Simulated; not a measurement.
# PbSe: response to strain

Aim: deform PbSe (equal xx and yy strain of -1 %) and compute stress, forces and field gradients with LAPW, PAW and all-electron datasets made for the crystal.

Program: an electronic-structure code. Level of theory: DFT PBEsol, scalar-relativistic. These are calculated values, not measurements.

## (1) The system as given

It takes space group Fm-3m (No. 225, cubic). Conventional cell: a = 6.124 Å, b = 6.124 Å, c = 6.124 Å, α = 90.00°, β = 90.00°, γ = 90.00°. Pb (site symmetry m-3m) is surrounded by 6 Se at 3.06 Å. Around Se (site symmetry m-3m) lie 6 Pb at 3.06 Å.

Structure file:

```cif
data_structure
_symmetry_space_group_name_H-M 'P 1'
_symmetry_Int_Tables_number 1
_cell_length_a 4.3305
_cell_length_b 4.3305
_cell_length_c 4.3305
_cell_angle_alpha 60.000
_cell_angle_beta 60.000
_cell_angle_gamma 60.000
_cell_volume 57.43
loop_
_atom_site_label
_atom_site_type_symbol
_atom_site_fract_x
_atom_site_fract_y
_atom_site_fract_z
_atom_site_occupancy
Pb1 Pb 0.00000 0.00000 0.00000 1
Se1 Se 0.50000 0.50000 0.50000 1
```

Atoms are numbered in the order of the input: Pb1, Se2.

## (2) After the deformation

Space group Fm-3m before, I4/mmm after.

## (3) LAPW, all electrons

Input file input.yaml:

```yaml
crystal:
  lattice:
    - [0.0, 3.0315285, 3.06215]
    - [3.0315285, 0.0, 3.06215]
    - [3.0315285, 3.0315285, 0.0]
  atoms:
    - { symbol: Pb, position: [0.0, 0.0, 0.0] }
    - { symbol: Se, position: [0.5, 0.5, 0.5] }
kpoints:
  mp_grid: { grid: [7, 7, 7] }
  band_path:
    path:
      - [0.0, 0.0, 0.0]
      - [0.0, 0.5, 0.5]
      - [0.25, 0.75, 0.5]
      - [0.0, 0.5, 0.0]
      - [0.0, 0.0, 0.0]
      - [0.5, 0.5, 0.0]
      - [0.3725125, 0.6274875, 0.0]
      - [-0.3725125, 0.3725125, 0.0]
      - [0.0, 0.0, 0.0]
    npoints: 5
scf:
  occupations: { method: fermi_dirac, width: 0.02 }
hamiltonian:
  xc: pbesol
  pseudopotentials: { kind: all_electron, lapw: { basis_error: 0.0005 } }
output:
  forces: true
  stress: true
  eigenvalues: true
```

The run is started by

```sh
dft run input.yaml --threads 1 --pin off --max-ram 3072MiB --backend cpu --events-out ev --progress --plain --runs-dir out
```

Output, shortened:

```text
LAPW: plane waves up to 7.409 Å⁻¹, error target 5.0e-4 eV per atom; small_component_spin mean_spin; Se in spheres of 1.432 Å, 24 of its electrons in bands, Dirac shells []; Pb in spheres of 1.600 Å, 36 of its electrons in bands, Dirac shells []
[...]
Pseudopotentials: kind: all_electron
Pseudopotential: Pb, LAPW, valence charge 36, Koelling and Harmon's equation, gaussian nucleus
Pseudopotential: Se, LAPW, valence charge 24, Koelling and Harmon's equation, gaussian nucleus
Functional definition: PBEsol
[...]
Crystal: 2 atoms, lattice volume = 56.283 Å³
Basis set: ecut = 209.14537050096726 eV, 387 PW (Γ), exchange–correlation at level 2
Bands: 36, of which v1, the nominal top of the filled ones, is band 30 counted from 1 (29 counted from 0)
Symmetry: 16 space group operations
Space group: I4/mmm (ITA 139), of the structure as read, at distance tolerance 3.8e-5 Å
k-points: 40 of 343
[...]
SCF iter   1: F=—  HF=-633997.289282 eV  |F-HF|=—  |Δ(HF+E_count)|=         —  Δρ=2.32e-2  dr2=7.17e-1  ethr=1.20e-3  ⟨swp⟩=2.0  Hψ=8858  notcnv=0
[...]
SCF iter   7: F=-633997.037718 eV  HF=-633997.037718 eV  |F-HF|=1.70e-8  |Δ(HF+E_count)|=   2.33e-7  Δρ=5.07e-6  dr2=2.83e-8  ethr=3.91e-10  ⟨swp⟩=2.0  Hψ=4280  notcnv=0
[...]
NSCF: frozen V_eff on 41 k-points
SCF converged after 7 iterations
Free energy (F): -633997.037718 eV
[...]
E sigma→0 (E₀):  -633997.037718 eV
Fermi energy:    12.080187 eV
[...]
--- Forces (eV/Å), atoms counted from 1 ---
  atom   1  Pb     0.00000000     0.00000000    -0.00000000
  atom   2  Se    -0.00000000     0.00000000     0.00000000
[...]
--- Stress (GPa, compression-positive) ---
        0.893356       0.000000       0.000000
        0.000000       0.893356       0.000000
        0.000000       0.000000      -0.400254
  P = ⅓ Tr σ = 0.4622 GPa (4.622 kbar)
--- Band table (eV; the first three rows and the last of 40) ---
[...]
```

Wall time 17 s (1 thread of Intel Xeon Platinum 8488C (Sapphire Rapids), shared host); peak memory 0.39 GiB.

Read from it: pressure 0.46 GPa; gap 0.13 eV, direct at N.

## (4) Frozen-core PAW

Input file input.yaml:

```yaml
crystal:
  lattice:
    - [0.0, 3.0315285, 3.06215]
    - [3.0315285, 0.0, 3.06215]
    - [3.0315285, 3.0315285, 0.0]
  atoms:
    - { symbol: Pb, position: [0.0, 0.0, 0.0] }
    - { symbol: Se, position: [0.5, 0.5, 0.5] }
kpoints:
  mp_grid: { grid: [7, 7, 7] }
scf:
  occupations: { method: fermi_dirac, width: 0.02 }
hamiltonian:
  xc: pbesol
  pseudopotentials: { kind: paw }
output:
  forces: true
  stress: true
  eigenvalues: true
  efg: { contact_densities: true }
  write_density: true
  write_potential: true
  elf: true
  volumetric_format: npy
```

The run is started by

```sh
dft run input.yaml --threads 1 --pin off --max-ram 3072MiB --backend cpu --events-out ev --progress --plain --runs-dir out
```

Output, shortened:

```text
Pb: output.efg is read without spin–orbit coupling, which moves field gradients at and beside such atoms by some per cent and up to a factor of two; PAW files take it under magnetization.noncollinear and magnetization.spin_orbit
[...]
Pseudopotentials: kind: paw
Pseudopotential: Pb, paw, valence charge 14, recommended cutoff 420 eV (normal)
Pseudopotential: Se, paw, valence charge 16, recommended cutoff 420 eV (normal)
Functional definition: PBEsol
[...]
Crystal: 2 atoms, lattice volume = 56.283 Å³
Basis set: ecut = 420 eV, 1075 PW (Γ), exchange–correlation on 60×60×60 points (8 copies of the dense FFT grid, shifted against one another)
Bands: 19, of which v1, the nominal top of the filled ones, is band 15 counted from 1 (14 counted from 0)
Symmetry: 16 space group operations
Space group: I4/mmm (ITA 139), of the structure as read, at distance tolerance 3.8e-5 Å
k-points: 40 of 343
[...]
  atom   1  Pb    -0.00000000    -0.00000000     0.00000000
  atom   2  Se     0.00000000     0.00000000     0.00000000
[...]
--- Stress (GPa, compression-positive) ---
        0.888237       0.000000       0.000000
        0.000000       0.888237       0.000000
        0.000000       0.000000      -0.405871
  P = ⅓ Tr σ = 0.4569 GPa (4.569 kbar)
--- PAW observables at the nuclei: V_zz in 10²¹ V/m², potentials from the cell's mean, atoms counted from 1 ---
  atom   1  Pb V_zz =    +3.272108   η = 0.0000   by run symmetry: allowed
            electrostatic potential = -17478.639511 V   contact ρ = 16511950.560226 e/Å³
  atom   2  Se V_zz =    +0.239371   η = 0.0000   by run symmetry: allowed
            electrostatic potential = -4712.887904 V   contact ρ = 262402.582950 e/Å³
--- Band table (eV; the first three rows and the last of 40) ---
  k-point 0: bands = ["-38.1910", "-38.1905", "-38.1884", "-38.1881", "-38.1881", "-7.6219", "-7.6198", "-7.6198", "-7.6182", "-7.6172", "-4.5990", "2.8782", "7.1831", "7.1831", "7.2734", "13.7388", "13.9727", "13.9727", "15.5480"]
[...]
```

It took 9.6 s on 1 thread of Intel Xeon Platinum 8488C (Sapphire Rapids), shared host; peak memory 0.47 GiB.

In short: pressure 0.46 GPa; gap on the k mesh 0.81 eV (an odd mesh misses the zone boundary); Vzz Pb1 3.27 (η = 0.00), Se2 0.24 (η = 0.00) (10²¹ V/m²).

The fields are shown in the conventional cell of this run's space group, carried over from its grid by interpolation.

Density in a lattice plane of the grid's cell (edges 4.29 and 6.12 Å, at 0.000 of the third edge), which holds Pb and Se.

Ten even steps from ' ' (0.02 e/Å³) to '@' (45.31 e/Å³):
```
....                          ..
                                
                                
                                
                                
                                
                                
                                
==::                          ::
@@++..                      ..++
==::                          ::
                                
                                
                                
                                
                                
                                
                                
....                          ..
::..                          ..
```
Columns run along the first of these edges and rows up along the second, over one cell in 16 and 20 even steps from the bottom left corner. Atoms in the plane (fractional): Pb at (0.00, 0.00), Se at (0.00, 0.50).

ELF in the same plane.

Values, 12 rows by 8 columns:
```
0.15 0.37 0.34 0.11 0.05 0.11 0.34 0.37
0.38 0.34 0.20 0.05 0.03 0.05 0.20 0.34
0.29 0.24 0.12 0.04 0.02 0.04 0.12 0.24
0.76 0.72 0.50 0.12 0.03 0.12 0.50 0.72
0.59 0.77 0.71 0.25 0.05 0.25 0.71 0.77
0.10 0.62 0.75 0.31 0.06 0.31 0.75 0.62
0.59 0.77 0.71 0.25 0.05 0.25 0.71 0.77
0.76 0.72 0.50 0.12 0.03 0.12 0.50 0.72
0.29 0.24 0.12 0.04 0.02 0.04 0.12 0.24
0.38 0.34 0.20 0.05 0.03 0.05 0.20 0.34
0.15 0.37 0.34 0.11 0.05 0.11 0.34 0.37
0.00 0.17 0.39 0.13 0.06 0.13 0.39 0.17
```
Columns run along the first of these edges and rows up along the second, over one cell in 8 and 12 even steps from the bottom left corner. Atoms in the plane (fractional): Pb at (0.00, 0.00), Se at (0.00, 0.50).

Both are smooth fields of the valence electrons: close to the nuclei they are not physical.

Maxima of ELF outside the ion cores: 0.80 in the shell around Se, 0.8 Å from Se.

## (5) All-electron PAW on datasets made for the crystal

Changes to input.yaml since step 4:

```diff
@@ -14,3 +14,3 @@
   xc: pbesol
-  pseudopotentials: { kind: paw }
+  pseudopotentials: { kind: all_electron, datasets: crystal }
 output:
@@ -20,5 +20 @@
   efg: { contact_densities: true }
-  write_density: true
-  write_potential: true
-  elf: true
-  volumetric_format: npy
```

The run is started by

```sh
dft run input.yaml --threads 1 --pin off --max-ram 3072MiB --backend cpu --events-out ev --progress --plain --runs-dir out
```

Output, shortened:

```text
[...]
Pb: output.efg is read without spin–orbit coupling, which moves field gradients at and beside such atoms by some per cent and up to a factor of two; PAW files take it under magnetization.noncollinear and magnetization.spin_orbit
[...]
Pseudopotentials: kind: all_electron
Pseudopotential: Pb, paw, valence charge 14, recommended cutoff 260 eV (normal), Koelling and Harmon's equation, gaussian nucleus
Pseudopotential: Se, paw, valence charge 6, recommended cutoff 260 eV (normal), Koelling and Harmon's equation, gaussian nucleus
Functional definition: PBEsol
[...]
Crystal: 2 atoms, lattice volume = 56.283 Å³
Basis set: ecut = 260 eV, 533 PW (Γ), exchange–correlation on 48×48×48 points (8 copies of the dense FFT grid, shifted against one another)
Bands: 14, of which v1, the nominal top of the filled ones, is band 10 counted from 1 (9 counted from 0)
Symmetry: 16 space group operations
[...]
--- Forces (eV/Å), atoms counted from 1 ---
  atom   1  Pb    -0.00000000    -0.00000000    -0.00000000
  atom   2  Se     0.00000000     0.00000000     0.00000000
[...]
--- Stress (GPa, compression-positive) ---
        0.892241       0.000000       0.000000
        0.000000       0.892241       0.000000
        0.000000       0.000000      -0.401500
  P = ⅓ Tr σ = 0.4610 GPa (4.610 kbar)
--- PAW observables at the nuclei: V_zz in 10²¹ V/m², potentials from the cell's mean, atoms counted from 1 ---
  atom   1  Pb V_zz =    +3.344399   η = 0.0000   by run symmetry: allowed
            electrostatic potential = -17475.471858 V   contact ρ = 16500475.373823 e/Å³
  atom   2  Se V_zz =    +0.242827   η = 0.0000   by run symmetry: allowed
            electrostatic potential = -4711.245337 V   contact ρ = 262470.570538 e/Å³
--- Band table (eV; the first three rows and the last of 40) ---
  k-point 0: bands = ["-4.8449", "-4.8425", "-4.8425", "-4.8415", "-4.8410", "-1.8163", "5.6624", "9.9656", "9.9656", "10.0561", "16.5216", "16.7554"]
[...]
```

Run time: 7.7 s. Hardware: 1 thread of Intel Xeon Platinum 8488C (Sapphire Rapids), shared host; peak memory 0.44 GiB.

Read from it: pressure 0.46 GPa; gap on the k mesh 0.81 eV (an odd mesh misses the zone boundary); Vzz Pb1 3.34 (η = 0.00), Se2 0.24 (η = 0.00) (10²¹ V/m²).

## (6) Side by side

Stress (GPa, compression positive):

```csv
method,xx,yy,zz,yz,xz,xy
LAPW,0.89,0.89,-0.40,0.00,0.00,0.00
PAW,0.89,0.89,-0.41,0.00,0.00,0.00
crystal datasets,0.89,0.89,-0.40,0.00,0.00,0.00
```

```
          method  pressure (GPa)  gap on the k mesh (eV)  Vzz Pb1 (10²¹ V/m²)  Vzz Se2 (10²¹ V/m²)  SCF cycles, all passes
            LAPW            0.46                    0.81                    –                    –                       7
             PAW            0.46                    0.81                 3.27                 0.24                       6
crystal datasets            0.46                    0.81                 3.34                 0.24                       8
```

## (7) What came out

```
                                 quantity                                           value
                                 pressure  LAPW 0.46, PAW 0.46, crystal datasets 0.46 GPa
largest shear or deviatoric stress (LAPW)                                        0.86 GPa
```

**Reading.** The largest part of the stress beyond the pressure is 0.86 GPa in size, in the zz component; the atoms are carried along and not relaxed. No run of the undeformed cell stands beside it, so the pressure holds what the given cell had before the change. PAW: stress within 0.01 GPa of LAPW. Crystal datasets: stress within 0.01 GPa of LAPW. Spin-orbit coupling is left out, though the cell holds Pb; in elements this heavy it can shift bands and gaps by tenths of an eV.

The gaps are Kohn-Sham values of a semilocal functional, not quasiparticle or optical gaps. Such gaps usually fall short of the measured ones; spin-orbit coupling, left out here, narrows gaps with Pb, so the two errors partly cancel.
